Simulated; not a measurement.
# Nb2O5: the cost of one run

Method: DFT PBE, scalar-relativistic, plane waves, PAW.

## Step 1: The starting structure

Symmetry: C2/c, No. 15, monoclinic system. Conventional cell: a = 12.730 Å, b = 4.880 Å, c = 5.560 Å, α = 90.00°, β = 105.05°, γ = 90.00°. Nb (site symmetry 1) is surrounded by 6 O at 1.81 to 2.19 Å. Around O (site symmetry 1) lie 2 Nb at 1.81 to 2.06 Å. O (site symmetry 1) has 3 Nb at 1.94 to 2.19 Å as nearest neighbours. O (site symmetry 2) is surrounded by 2 Nb at 1.91 Å.

As a file:

```cif
data_structure
_symmetry_space_group_name_H-M 'P 1'
_symmetry_Int_Tables_number 1
_cell_length_a 6.8167
_cell_length_b 6.8167
_cell_length_c 5.5600
_cell_angle_alpha 104.032
_cell_angle_beta 104.032
_cell_angle_gamma 41.948
_cell_volume 166.78
loop_
_atom_site_label
_atom_site_type_symbol
_atom_site_fract_x
_atom_site_fract_y
_atom_site_fract_z
_atom_site_occupancy
Nb1 Nb 0.37800 0.90200 0.74900 1
Nb2 Nb 0.09800 0.62200 0.75100 1
Nb3 Nb 0.62200 0.09800 0.25100 1
Nb4 Nb 0.90200 0.37800 0.24900 1
O1 O 0.44300 0.33500 0.53100 1
O2 O 0.66500 0.55700 0.96900 1
O3 O 0.55700 0.66500 0.46900 1
O4 O 0.33500 0.44300 0.03100 1
O5 O 0.72100 0.86900 0.87500 1
O6 O 0.13100 0.27900 0.62500 1
O7 O 0.27900 0.13100 0.12500 1
O8 O 0.86900 0.72100 0.37500 1
O9 O 0.09900 0.90100 0.75000 1
O10 O 0.90100 0.09900 0.25000 1
```

(A quick probe on a coarse mesh, which set the mesh and smearing, is not shown.)

## Step 3: Coarse relaxation

input.yaml reads:

```yaml
crystal:
  lattice:
    - [6.365, -2.44, 0.0]
    - [6.365, 2.44, 0.0]
    - [-1.44372, 0.0, 5.36929]
  atoms:
    - { symbol: Nb, position: [0.378, 0.902, 0.749] }
    - { symbol: Nb, position: [0.098, 0.622, 0.751] }
    - { symbol: Nb, position: [0.622, 0.098, 0.251] }
    - { symbol: Nb, position: [0.902, 0.378, 0.249] }
    - { symbol: O, position: [0.443, 0.335, 0.531] }
    - { symbol: O, position: [0.665, 0.557, 0.969] }
    - { symbol: O, position: [0.557, 0.665, 0.469] }
    - { symbol: O, position: [0.335, 0.443, 0.031] }
    - { symbol: O, position: [0.721, 0.869, 0.875] }
    - { symbol: O, position: [0.131, 0.279, 0.625] }
    - { symbol: O, position: [0.279, 0.131, 0.125] }
    - { symbol: O, position: [0.869, 0.721, 0.375] }
    - { symbol: O, position: [0.099, 0.901, 0.75] }
    - { symbol: O, position: [0.901, 0.099, 0.25] }
basis:
  ecutwfc: 420
kpoints:
  mp_grid: { grid: [4, 4, 4] }
hamiltonian:
  xc: pbe
scf:
  occupations: { method: gaussian, width: 0.1 }
  lower_state_search: "off"
output:
  forces: true
  stress: true
  eigenvalues: true
relax:
  adjacent_minimum: "off"
  f_tol: 0.04
  max_steps: 70
  cell: { stress_tol: 0.4 }
```

On the command line:

```
$ dft run input.yaml --threads 1 --pin off --max-ram 2560MiB --backend cpu --events-out ev --progress --plain --runs-dir out
```

What time and memory should one allow on 1 thread of Intel Xeon Platinum 8488C (Sapphire Rapids), shared host?

About 2.7 min, with a peak of 0.6 GiB.
